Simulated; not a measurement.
# LaF: one candidate of a structure search

The task: take a trial cell of LaF to zero force and stress.

Program: an electronic-structure code. Level of theory: DFT PBE, scalar-relativistic, plane waves, PAW. These are calculated values, not measurements.

## 1. The system as given

Symmetry: Fm-3m, No. 225, cubic system. The conventional cell has a = 5.165 Å, b = 5.165 Å, c = 5.165 Å, α = 90.00°, β = 90.00°, γ = 90.00°. La (site symmetry m-3m) has 6 F at 2.58 Å as nearest neighbours. F (site symmetry m-3m) has 6 La at 2.58 Å as nearest neighbours.

Structure file:

```xyz
2
Lattice="0.0000 2.5827 2.5827 2.5827 0.0000 2.5827 2.5827 2.5827 0.0000" Properties=species:S:1:pos:R:3 pbc="T T T"
La    2.5827    2.5827    2.5827
F     0.0000    0.0000    0.0000
```

The cell is invented: species swapped into a database cell of KF (Fm-3m, No. 225), with F on the K sites and La on the F sites. Lengths come from tabulated atomic sizes and are only a guess.

## 2. A first look at the guess

File input.yaml:

```yaml
crystal:
  lattice:
    - [0.0, 2.58271485, 2.58271485]
    - [2.58271485, 0.0, 2.58271485]
    - [2.58271485, 2.58271485, 0.0]
  atoms:
    - { symbol: La, position: [0.5, 0.5, 0.5] }
    - { symbol: F, position: [0.0, 0.0, 0.0] }
basis:
  ecutwfc: 420
kpoints:
  mp_grid: { grid: [6, 6, 6] }
hamiltonian:
  xc: pbe
scf:
  occupations: { method: gaussian, width: 0.1 }
  lower_state_search: "off"
output:
  forces: true
  stress: true
  eigenvalues: true
```

The run is started by

```sh
> dft run input.yaml --threads 1 --pin off --max-ram 2560MiB --backend cpu --events-out ev --progress --plain --runs-dir out
```

Log, shortened:

```text
[...]
SCF converged after 6 iterations
Free energy (F): -7060.337600 eV
[...]
E sigma→0 (E₀):  -7060.336751 eV
Entropy (-TS):   -0.001696 eV (-0.848 meV/atom)
Fermi energy:    15.205356 eV
[...]
--- Forces (eV/Å), atoms counted from 1 ---
  atom   1  La     0.00000000    -0.00000000     0.00000000
  atom   2  F     -0.00000000     0.00000000    -0.00000000
[...]
--- Stress (GPa, compression-positive) ---
        7.120071       0.000000      -0.000000
       -0.000000       7.120071      -0.000000
       -0.000000      -0.000000       7.120071
  P = ⅓ Tr σ = 7.1201 GPa (71.201 kbar)
--- Band table (eV; the first three rows and the last of 16) ---
  k-point 0: bands = ["-18.2657", "-11.3098", "-1.1009", "-1.1009", "-1.1009", "7.1645", "7.1645", "7.1645", "14.3120", "15.7260", "15.7260", "15.7260", "16.0508"]
[...]
```

Run time: 0.47 s. Hardware: 1 thread of Intel Xeon 6975P-C (Granite Rapids), shared host; peak memory 0.33 GiB.

The probe gives pressure 7.1 GPa, largest force 0.00 eV/Å, gap on this mesh 0.29 eV. A cheap, loose relaxation comes first.

## 3. Coarse relaxation

input.yaml, as its differences from that of step 2:

```diff
@@ -21 +21,6 @@
   eigenvalues: true
+relax:
+  adjacent_minimum: "off"
+  f_tol: 0.04
+  max_steps: 70
+  cell: { stress_tol: 0.4 }
```

The run is started by

```sh
> dft run input.yaml --threads 1 --pin off --max-ram 2560MiB --backend cpu --events-out ev --progress --plain --runs-dir out
```

Log:

```text
Warning: RAYON_NUM_THREADS=1 ignored (pool sized by the plan → 1); use --threads N
Engine: dft, x86_64-unknown-linux-gnu
Pseudopotentials: kind: paw
Pseudopotential: La, paw, valence charge 11, recommended cutoff 420 eV (normal), La.paw
Pseudopotential: F, paw, valence charge 7, recommended cutoff 420 eV (normal), F.paw
Functional definition: PBE
  parameter kappa = 0.804
  parameter beta = 0.06672455060314922
  exchange = pbe_x(kappa = kappa, mu = beta*pi^2/3)
  correlation = pbe_c(beta = beta)
Crystal: 2 atoms, lattice volume = 34.456 Å³
Basis set: ecut = 420 eV, 645 PW (Γ), exchange–correlation on 50×50×50 points (8 copies of the dense FFT grid, shifted against one another)
Bands: 13, of which v1, the nominal top of the filled ones, is band 9 counted from 1 (8 counted from 0)
Symmetry: 48 space group operations
Space group: Fm-3m (ITA 225), of the structure as read, at distance tolerance 3.3e-5 Å
k-points: 16 of 216
Non-local potential: La, projectors of the file, l = 0: 3, l = 1: 2, l = 2: 2, l = 3: 3
Non-local potential: F, projectors of the file, l = 0: 2, l = 1: 2, l = 2: 1
PAW form: soft (Blöchl's): semilocal exchange-correlation on the pseudo side does not see the compensation charge
PAW one-centre angular grid: La, 590 points (default); XC on 64 Gauss nodes
PAW one-centre angular grid: F, 110 points (default); XC on 64 Gauss nodes
Initial density: superposition of atomic densities (neutral atoms: chi_scale 0, normalization atom), corrected by the library's trained network
Initial wavefunctions: pseudopotential atomic-orbital guess
Functional: x = pbe(κ = 0.804, μ = 0.2195149727645171), c = pbe(β = 0.06672455060314922)
SCF iter   1: F=—  HF=-7060.336731 eV  |F-HF|=—  |Δ(HF+E_count)|=         —  Δρ=5.20e-3  dr2=7.73e-3  ethr=1.77e-3  ⟨swp⟩=4.0  Hψ=920  notcnv=0
preconditioner: auto → none  [insulator: Δε(μ)=0.293 eV  Ē_g=12.415 eV  σ=0.100 eV  W_gap=0.96  n_scr=14 (ndim 8)  ℏωp=23.7 eV  f_vac=0.000  D(μ)=0.31/eV (n_scr^D=0)  ε∞_Penn≈4.6]
SCF iter   2: F=—  HF=-7060.336866 eV  |F-HF|=—  |Δ(HF+E_count)|=   1.35e-4  Δρ=2.14e-3  dr2=8.05e-4  ethr=4.29e-5  ⟨swp⟩=2.1  Hψ=538  notcnv=0
SCF iter   3: F=—  HF=-7060.337428 eV  |F-HF|=—  |Δ(HF+E_count)|=   5.63e-4  Δρ=9.82e-4  dr2=1.73e-4  ethr=4.47e-6  ⟨swp⟩=2.2  Hψ=285  notcnv=0
SCF iter   4: F=—  HF=-7060.337612 eV  |F-HF|=—  |Δ(HF+E_count)|=   1.84e-4  Δρ=5.17e-4  dr2=6.21e-5  ethr=9.63e-7  ⟨swp⟩=2.4  Hψ=325  notcnv=0
SCF iter   5: F=—  HF=-7060.337599 eV  |F-HF|=—  |Δ(HF+E_count)|=   1.29e-5  Δρ=5.28e-5  dr2=4.97e-7  ethr=3.45e-7  ⟨swp⟩=2.0  Hψ=292  notcnv=0
SCF iter   6: F=-7060.337600 eV  HF=-7060.337600 eV  |F-HF|=1.04e-8  |Δ(HF+E_count)|=   1.79e-7  Δρ=6.84e-6  dr2=1.45e-8  ethr=5.56e-10  ⟨swp⟩=5.7  Hψ=1037  notcnv=0
SCF 1 converged in 6 iterations: F = -7060.337600 eV  dr2 = 1.45e-8
relax step   1: F+E_penalty+E_count = -7060.33759954 eV  Δ(F+E_penalty+E_count) = +0.000e0 eV  max|allowed force component| = 3.353e-30 eV/Å  Δτ_max = 0.0000 Å  P = +7.120 GPa  Ω = 34.456 Å³  (6 SCF iters, dr2 threshold 1.00e-7 eV, accepted)
Crystal: 2 atoms, lattice volume = 39.744 Å³
Basis set: ecut = 420 eV, 749 PW (Γ), exchange–correlation on 50×50×50 points (8 copies of the dense FFT grid, shifted against one another)
Initial density: handed on by an earlier stage of this run
Initial wavefunctions: those handed on with the density
iter 1 solved again at ethr=1.12e-3 eV; its pass at ethr=3.10e-3 eV (dr2=2.02e-1 eV) is discarded
SCF iter   1: F=—  HF=-7060.433034 eV  |F-HF|=—  |Δ(HF+E_count)|=         —  Δρ=2.00e-2  dr2=2.04e-1  ethr=1.12e-3  ⟨swp⟩=1.0  Hψ=1960  notcnv=0
preconditioner: auto → none  [insulator: Δε(μ)=0.186 eV  Ē_g=12.098 eV  σ=0.100 eV  W_gap=0.72  n_scr=14 (ndim 8)  ℏωp=22.0 eV  f_vac=0.000  D(μ)=1.11/eV (n_scr^D=8)  ε∞_Penn≈4.3]
SCF iter   2: F=—  HF=-7060.404352 eV  |F-HF|=—  |Δ(HF+E_count)|=   2.87e-2  Δρ=2.45e-2  dr2=1.37e-1  ethr=1.12e-3  ⟨swp⟩=4.0  Hψ=475  notcnv=0
SCF iter   3: F=—  HF=-7060.373072 eV  |F-HF|=—  |Δ(HF+E_count)|=   3.13e-2  Δρ=4.25e-3  dr2=5.53e-3  ethr=7.59e-4  ⟨swp⟩=2.3  Hψ=483  notcnv=0
SCF iter   4: F=—  HF=-7060.371408 eV  |F-HF|=—  |Δ(HF+E_count)|=   1.66e-3  Δρ=1.04e-3  dr2=3.95e-4  ethr=3.07e-5  ⟨swp⟩=2.0  Hψ=322  notcnv=0
SCF iter   5: F=—  HF=-7060.371333 eV  |F-HF|=—  |Δ(HF+E_count)|=   7.42e-5  Δρ=2.88e-4  dr2=2.80e-5  ethr=2.19e-6  ⟨swp⟩=2.3  Hψ=354  notcnv=0
SCF iter   6: F=—  HF=-7060.371362 eV  |F-HF|=—  |Δ(HF+E_count)|=   2.86e-5  Δρ=1.58e-4  dr2=9.49e-6  ethr=1.56e-7  ⟨swp⟩=2.0  Hψ=331  notcnv=0
SCF iter   7: F=—  HF=-7060.371360 eV  |F-HF|=—  |Δ(HF+E_count)|=   2.24e-6  Δρ=4.58e-5  dr2=8.03e-7  ethr=5.27e-8  ⟨swp⟩=2.0  Hψ=258  notcnv=0
SCF iter   8: F=-7060.371360 eV  HF=-7060.371360 eV  |F-HF|=1.40e-8  |Δ(HF+E_count)|=   2.08e-7  Δρ=6.53e-6  dr2=1.49e-8  ethr=1.11e-9  ⟨swp⟩=5.9  Hψ=1114  notcnv=0
SCF 2 converged in 8 iterations: F = -7060.371360 eV  dr2 = 1.49e-8
relax step   2: F+E_penalty+E_count = -7060.37135963 eV  Δ(F+E_penalty+E_count) = -3.376e-2 eV  max|allowed force component| = 3.418e-30 eV/Å  Δτ_max = 0.0000 Å  P = -3.751 GPa  Ω = 39.744 Å³  energy of the carried Pulay correction = -1.084e-2 eV  (8 SCF iters, dr2 threshold 2.00e-7 eV, accepted)
Crystal: 2 atoms, lattice volume = 37.746 Å³
Basis set: ecut = 420 eV, 725 PW (Γ), exchange–correlation on 50×50×50 points (8 copies of the dense FFT grid, shifted against one another)
iter 1 solved again at ethr=1.40e-4 eV; its pass at ethr=3.10e-3 eV (dr2=2.52e-2 eV) is discarded
SCF iter   1: F=—  HF=-7060.406081 eV  |F-HF|=—  |Δ(HF+E_count)|=         —  Δρ=7.44e-3  dr2=2.55e-2  ethr=1.40e-4  ⟨swp⟩=1.0  Hψ=1861  notcnv=0
preconditioner: auto → none  [insulator: Δε(μ)=0.171 eV  Ē_g=11.905 eV  σ=0.100 eV  W_gap=0.71  n_scr=14 (ndim 8)  ℏωp=22.6 eV  f_vac=0.000  D(μ)=1.25/eV (n_scr^D=14)  ε∞_Penn≈4.6]
SCF iter   2: F=—  HF=-7060.403048 eV  |F-HF|=—  |Δ(HF+E_count)|=   3.03e-3  Δρ=8.91e-3  dr2=1.68e-2  ethr=1.40e-4  ⟨swp⟩=2.1  Hψ=402  notcnv=0
SCF iter   3: F=—  HF=-7060.398906 eV  |F-HF|=—  |Δ(HF+E_count)|=   4.14e-3  Δρ=1.58e-3  dr2=5.11e-4  ethr=9.36e-5  ⟨swp⟩=2.0  Hψ=431  notcnv=0
SCF iter   4: F=—  HF=-7060.398727 eV  |F-HF|=—  |Δ(HF+E_count)|=   1.79e-4  Δρ=1.43e-4  dr2=5.17e-6  ethr=2.84e-6  ⟨swp⟩=2.0  Hψ=306  notcnv=0
SCF iter   5: F=—  HF=-7060.398744 eV  |F-HF|=—  |Δ(HF+E_count)|=   1.74e-5  Δρ=4.49e-5  dr2=2.59e-7  ethr=2.87e-8  ⟨swp⟩=2.0  Hψ=344  notcnv=0
SCF iter   6: F=-7060.398745 eV  HF=-7060.398745 eV  |F-HF|=3.77e-8  |Δ(HF+E_count)|=   4.41e-7  Δρ=9.76e-6  dr2=4.58e-8  ethr=1.11e-9  ⟨swp⟩=6.8  Hψ=1108  notcnv=0
SCF 3 converged in 6 iterations: F = -7060.398745 eV  dr2 = 4.58e-8
relax step   3: F+E_penalty+E_count = -7060.39874485 eV  Δ(F+E_penalty+E_count) = -2.739e-2 eV  max|allowed force component| = 5.686e-30 eV/Å  Δτ_max = 0.0000 Å  P = +0.079 GPa  Ω = 37.746 Å³  energy of the carried Pulay correction = -6.928e-3 eV  (6 SCF iters, dr2 threshold 2.00e-7 eV, accepted)
Basis set: ecut = 420 eV, 725 PW (Γ), exchange–correlation on 54×54×54 points (8 copies of the dense FFT grid, shifted against one another)
Initial wavefunctions: pseudopotential atomic-orbital guess (no wavefunctions were taken with the density)
iter 1 solved again at ethr=3.44e-7 eV; its pass at ethr=3.10e-3 eV (dr2=6.19e-5 eV) is discarded
SCF iter   1: F=—  HF=-7060.411234 eV  |F-HF|=—  |Δ(HF+E_count)|=         —  Δρ=1.02e-3  dr2=6.20e-5  ethr=3.44e-7  ⟨swp⟩=3.2  Hψ=1543  notcnv=0
preconditioner: auto → none  [insulator: Δε(μ)=0.181 eV  Ē_g=11.996 eV  σ=0.100 eV  W_gap=0.72  n_scr=14 (ndim 8)  ℏωp=22.6 eV  f_vac=0.000  D(μ)=1.19/eV (n_scr^D=14)  ε∞_Penn≈4.6]
SCF iter   2: F=—  HF=-7060.411316 eV  |F-HF|=—  |Δ(HF+E_count)|=   8.19e-5  Δρ=4.57e-4  dr2=3.49e-5  ethr=3.44e-7  ⟨swp⟩=2.0  Hψ=329  notcnv=0
SCF iter   3: F=—  HF=-7060.411330 eV  |F-HF|=—  |Δ(HF+E_count)|=   1.44e-5  Δρ=3.01e-4  dr2=8.58e-6  ethr=1.94e-7  ⟨swp⟩=2.0  Hψ=313  notcnv=0
SCF iter   4: F=—  HF=-7060.411339 eV  |F-HF|=—  |Δ(HF+E_count)|=   8.74e-6  Δρ=3.21e-5  dr2=1.10e-7  ethr=4.76e-8  ⟨swp⟩=2.0  Hψ=333  notcnv=0
SCF iter   5: F=—  HF=-7060.411338 eV  |F-HF|=—  |Δ(HF+E_count)|=   6.86e-7  Δρ=1.24e-5  dr2=1.57e-8  ethr=6.13e-10  ⟨swp⟩=2.8  Hψ=352  notcnv=0
SCF iter   6: F=-7060.411338 eV  HF=-7060.411338 eV  |F-HF|=5.18e-11  |Δ(HF+E_count)|=   2.65e-8  Δρ=6.12e-7  dr2=7.16e-11  ethr=7.11e-12  ⟨swp⟩=3.6  Hψ=822  notcnv=0
SCF 4 converged in 6 iterations: F = -7060.411338 eV  dr2 = 7.16e-11
relax step   4: F+E_penalty+E_count = -7060.41133839 eV  Δ(F+E_penalty+E_count) = -1.259e-2 eV  max|allowed force component| = 5.588e-30 eV/Å  Δτ_max = 0.0000 Å  P = +0.704 GPa  Ω = 37.746 Å³  stress off target by 7.04e-1 GPa  SCF on the basis re-selected at this cell (its energy is not comparable with the rows above)  (6 SCF iters)
basis re-selected at this cell: Δ(F+E_penalty+E_count) = -1.259e-2 eV, ΔP = +0.625 GPa vs the last step (what re-selecting the basis moved, of the pressure what is left beyond the Pulay correction that the steps carried, after the strain that the cell walked since its last selection, with what the two solves' SCF thresholds leave and, on support functions, any second-order correction that the steps lacked; it is no measure of the basis error at this ecutwfc). The dense FFT grid was sized anew with the basis: this SCF ran on 27×27×27 points, the steps before it on 25×25×25, so part of this shift can come from that change (see relax.cell in the input reference). This SCF's stress stands 7.04e-1 GPa from its target on what of the cell is left free (relax.cell.stress_tol is 4.00e-1 GPa) and its largest allowed force component is 5.59e-30 eV/Å (relax.f_tol is 4.00e-2 eV/Å): not within both, so this SCF does not close the relaxation
Crystal: 2 atoms, lattice volume = 38.096 Å³
iter 1 solved again at ethr=4.61e-6 eV; its pass at ethr=3.10e-3 eV (dr2=8.30e-4 eV) is discarded
SCF iter   1: F=—  HF=-7060.411662 eV  |F-HF|=—  |Δ(HF+E_count)|=         —  Δρ=1.33e-3  dr2=8.27e-4  ethr=4.61e-6  ⟨swp⟩=1.5  Hψ=1647  notcnv=0
preconditioner: auto → none  [insulator: Δε(μ)=0.172 eV  Ē_g=11.979 eV  σ=0.100 eV  W_gap=0.71  n_scr=14 (ndim 8)  ℏωp=22.5 eV  f_vac=0.000  D(μ)=1.20/eV (n_scr^D=14)  ε∞_Penn≈4.5]
SCF iter   2: F=—  HF=-7060.411556 eV  |F-HF|=—  |Δ(HF+E_count)|=   1.07e-4  Δρ=1.59e-3  dr2=5.47e-4  ethr=4.59e-6  ⟨swp⟩=2.0  Hψ=335  notcnv=0
SCF iter   3: F=—  HF=-7060.411424 eV  |F-HF|=—  |Δ(HF+E_count)|=   1.31e-4  Δρ=2.64e-4  dr2=1.73e-5  ethr=3.04e-6  ⟨swp⟩=2.0  Hψ=307  notcnv=0
SCF iter   4: F=—  HF=-7060.411431 eV  |F-HF|=—  |Δ(HF+E_count)|=   6.71e-6  Δρ=4.09e-5  dr2=3.65e-7  ethr=9.62e-8  ⟨swp⟩=2.0  Hψ=293  notcnv=0
SCF iter   5: F=-7060.411431 eV  HF=-7060.411431 eV  |F-HF|=9.56e-9  |Δ(HF+E_count)|=   6.70e-9  Δρ=8.48e-6  dr2=1.20e-8  ethr=1.11e-9  ⟨swp⟩=5.9  Hψ=1050  notcnv=0
SCF 5 converged in 5 iterations: F = -7060.411431 eV  dr2 = 1.20e-8
relax step   5: F+E_penalty+E_count = -7060.41143104 eV  Δ(F+E_penalty+E_count) = -9.264e-5 eV  max|allowed force component| = 2.235e-29 eV/Å  Δτ_max = 0.0000 Å  P = +0.072 GPa  Ω = 38.096 Å³  energy of the carried Pulay correction = -7.541e-4 eV  (5 SCF iters, dr2 threshold 2.00e-7 eV, accepted)
iter 1 solved again at ethr=4.76e-9 eV; its pass at ethr=3.10e-3 eV (dr2=8.58e-7 eV) is discarded
SCF iter   1: F=—  HF=-7060.412336 eV  |F-HF|=—  |Δ(HF+E_count)|=         —  Δρ=9.22e-5  dr2=4.73e-7  ethr=4.76e-9  ⟨swp⟩=4.1  Hψ=1723  notcnv=0
preconditioner: auto → none  [insulator: Δε(μ)=0.170 eV  Ē_g=11.963 eV  σ=0.100 eV  W_gap=0.71  n_scr=14 (ndim 8)  ℏωp=22.5 eV  f_vac=0.000  D(μ)=1.21/eV (n_scr^D=14)  ε∞_Penn≈4.5]
SCF iter   2: F=—  HF=-7060.412350 eV  |F-HF|=—  |Δ(HF+E_count)|=   1.34e-5  Δρ=4.10e-5  dr2=2.53e-7  ethr=2.63e-9  ⟨swp⟩=2.0  Hψ=327  notcnv=0
SCF iter   3: F=—  HF=-7060.412350 eV  |F-HF|=—  |Δ(HF+E_count)|=   5.09e-8  Δρ=2.86e-5  dr2=1.16e-7  ethr=1.41e-9  ⟨swp⟩=2.0  Hψ=322  notcnv=0
SCF iter   4: F=-7060.412350 eV  HF=-7060.412350 eV  |F-HF|=3.77e-10  |Δ(HF+E_count)|=   1.05e-8  Δρ=2.64e-6  dr2=8.81e-10  ethr=7.11e-12  ⟨swp⟩=4.0  Hψ=934  notcnv=0
SCF 6 converged in 4 iterations: F = -7060.412350 eV  dr2 = 8.81e-10
relax step   6: F+E_penalty+E_count = -7060.41234964 eV  Δ(F+E_penalty+E_count) = -9.186e-4 eV  max|allowed force component| = 2.445e-29 eV/Å  Δτ_max = 0.0000 Å  P = +0.086 GPa  Ω = 38.096 Å³  stress off target by 8.60e-2 GPa  SCF on the basis re-selected at this cell (its energy is not comparable with the rows above)  (4 SCF iters)
basis re-selected at this cell: Δ(F+E_penalty+E_count) = -9.186e-4 eV, ΔP = +0.014 GPa vs the last step (what re-selecting the basis moved, of the pressure what is left beyond the Pulay correction that the steps carried, after the strain that the cell walked since its last selection, with what the two solves' SCF thresholds leave and, on support functions, any second-order correction that the steps lacked; it is no measure of the basis error at this ecutwfc). This SCF's stress stands 8.60e-2 GPa from its target on what of the cell is left free (relax.cell.stress_tol is 4.00e-1 GPa) and its largest allowed force component is 2.45e-29 eV/Å (relax.f_tol is 4.00e-2 eV/Å): within both
SCF converged after 4 iterations
Free energy (F): -7060.412350 eV
Harris-Foulkes:  -7060.412350 eV  (|F-HF|=3.77e-10)
Internal energy: -7060.406315 eV  (E = F + TS)
E sigma→0 (E₀):  -7060.409332 eV
Entropy (-TS):   -0.006035 eV (-3.017 meV/atom)
Fermi energy:    13.511194 eV
--- Per-component energies (eV) ---
  E_band       = -25.110870
  E_kinetic    = 401.031491
  E_local      = -819.476691  (includes V_loc(G=0)·N_el)
  E_nonlocal   = 170.308759
  E_hartree    = 302.039827
  E_xc         = -219.703028
  E_vxc        = -250.747231  (∫ρ·V_xc dr)
  E_paw        = -5617.762315  (= ΣΔE_a)
  E_vpaw       = -130.308939  (= ΣTr[D̂ρ^β])
  E_aug_tail   = 0.002063  (compensation charges beyond the density's cutoff)
  E_ewald      = -1276.846420
  E_smearing   = -0.006035  (= −TS)
  E_closure    = 0.000000  (closes the sum)
  Σ components = -7060.412350   (vs F -7060.412350, Δ=0.00e0)
--- Forces (eV/Å), atoms counted from 1 ---
  atom   1  La     0.00000000    -0.00000000    -0.00000000
  atom   2  F     -0.00000000     0.00000000    -0.00000000
  max |Σ_I F_I| component: 4.37e-29 eV/Å
--- Stress (GPa, compression-positive) ---
        0.086000      -0.000000      -0.000000
       -0.000000       0.086000      -0.000000
       -0.000000      -0.000000       0.086000
  P = ⅓ Tr σ = 0.0860 GPa (0.860 kbar)
--- Band table (eV; the first three rows and the last of 16) ---
  k-point 0: bands = ["-19.9029", "-12.4785", "-2.9697", "-2.9697", "-2.9697", "6.0165", "6.0165", "6.0165", "12.2833", "14.1565", "14.1565", "14.1565", "14.3803"]
  k-point 1: bands = ["-19.8394", "-12.5533", "-3.1655", "-2.9956", "-2.9956", "5.7578", "5.8410", "5.8410", "13.0530", "13.6336", "14.4161", "14.4161", "15.1207"]
  k-point 2: bands = ["-19.7074", "-12.7099", "-3.5337", "-3.0463", "-3.0463", "5.3393", "5.5161", "5.5161", "13.0853", "14.6753", "14.7930", "14.7930", "15.2850"]
  k-point 15: bands = ["-19.5739", "-12.6856", "-4.1615", "-3.7435", "-3.2899", "5.6218", "6.2274", "6.3370", "12.3869", "14.4505", "15.0366", "15.0582", "15.1125"]
--- Relaxed structure (4 steps of the walk, 4 accepted, 2 SCFs on fresh bases) ---
  F+E_penalty+E_count = -7060.41234964 eV   max|allowed force component| = 2.445e-29 eV/Å   (the final SCF, on the basis selected at the relaxed cell)
  cell:  # Å, volume = 38.0958 Å³
    - [1.0190744065791168e-34, 2.6706418971515173, 2.6706418971515173]
    - [2.6706418971515173, -2.292917414803015e-34, 2.6706418971515173]
    - [2.6706418971515173, 2.6706418971515173, -2.6750703172701848e-33]
  atoms:
    - { symbol: La, position: [0.49999999999999994, 0.49999999999999994, 0.49999999999999994] }
    - { symbol: F, position: [-7.767706239034046e-36, 6.214164991223524e-36, 2.4856659964942955e-35] }
```

It took 2.8 s on 1 thread of Intel Xeon 6975P-C (Granite Rapids), shared host; peak memory 0.35 GiB.

Step by step:

```csv
step,E - E(step 1) (eV/cell),largest force component (eV/Å),pressure (GPa),volume (Å³)
1,0.0000,0.0000,7.12,34.46
2,-0.0338,0.0000,-3.75,39.74
3,-0.0611,0.0000,0.08,37.75
4,-0.0737,0.0000,0.70,37.75
5,-0.0738,0.0000,0.07,38.10
6,-0.0747,0.0000,0.09,38.10
```

Step 1 is the start. Steps 4, 6 each repeat the geometry before them on a plane-wave basis chosen anew, so the energy can jump there without any move.

Lengths and angles in the start's conventional setting:

|  | before | after | change |
| --- | --- | --- | --- |
| a (Å) | 5.165 | 5.341 | +3.4 % |
| b (Å) | 5.165 | 5.341 | +3.4 % |
| c (Å) | 5.165 | 5.341 | +3.4 % |
| volume (Å³/atom) | 17.23 | 19.05 | +10.6 % |
| shortest distance (Å) | 2.583 | 2.671 | +3.4 % |
| space group (0.01 Å) | Fm-3m | Fm-3m | same |


The run keeps the 48 symmetry operations of the start, so it could not have lowered the symmetry.

(Continued in part 2 of 2.)
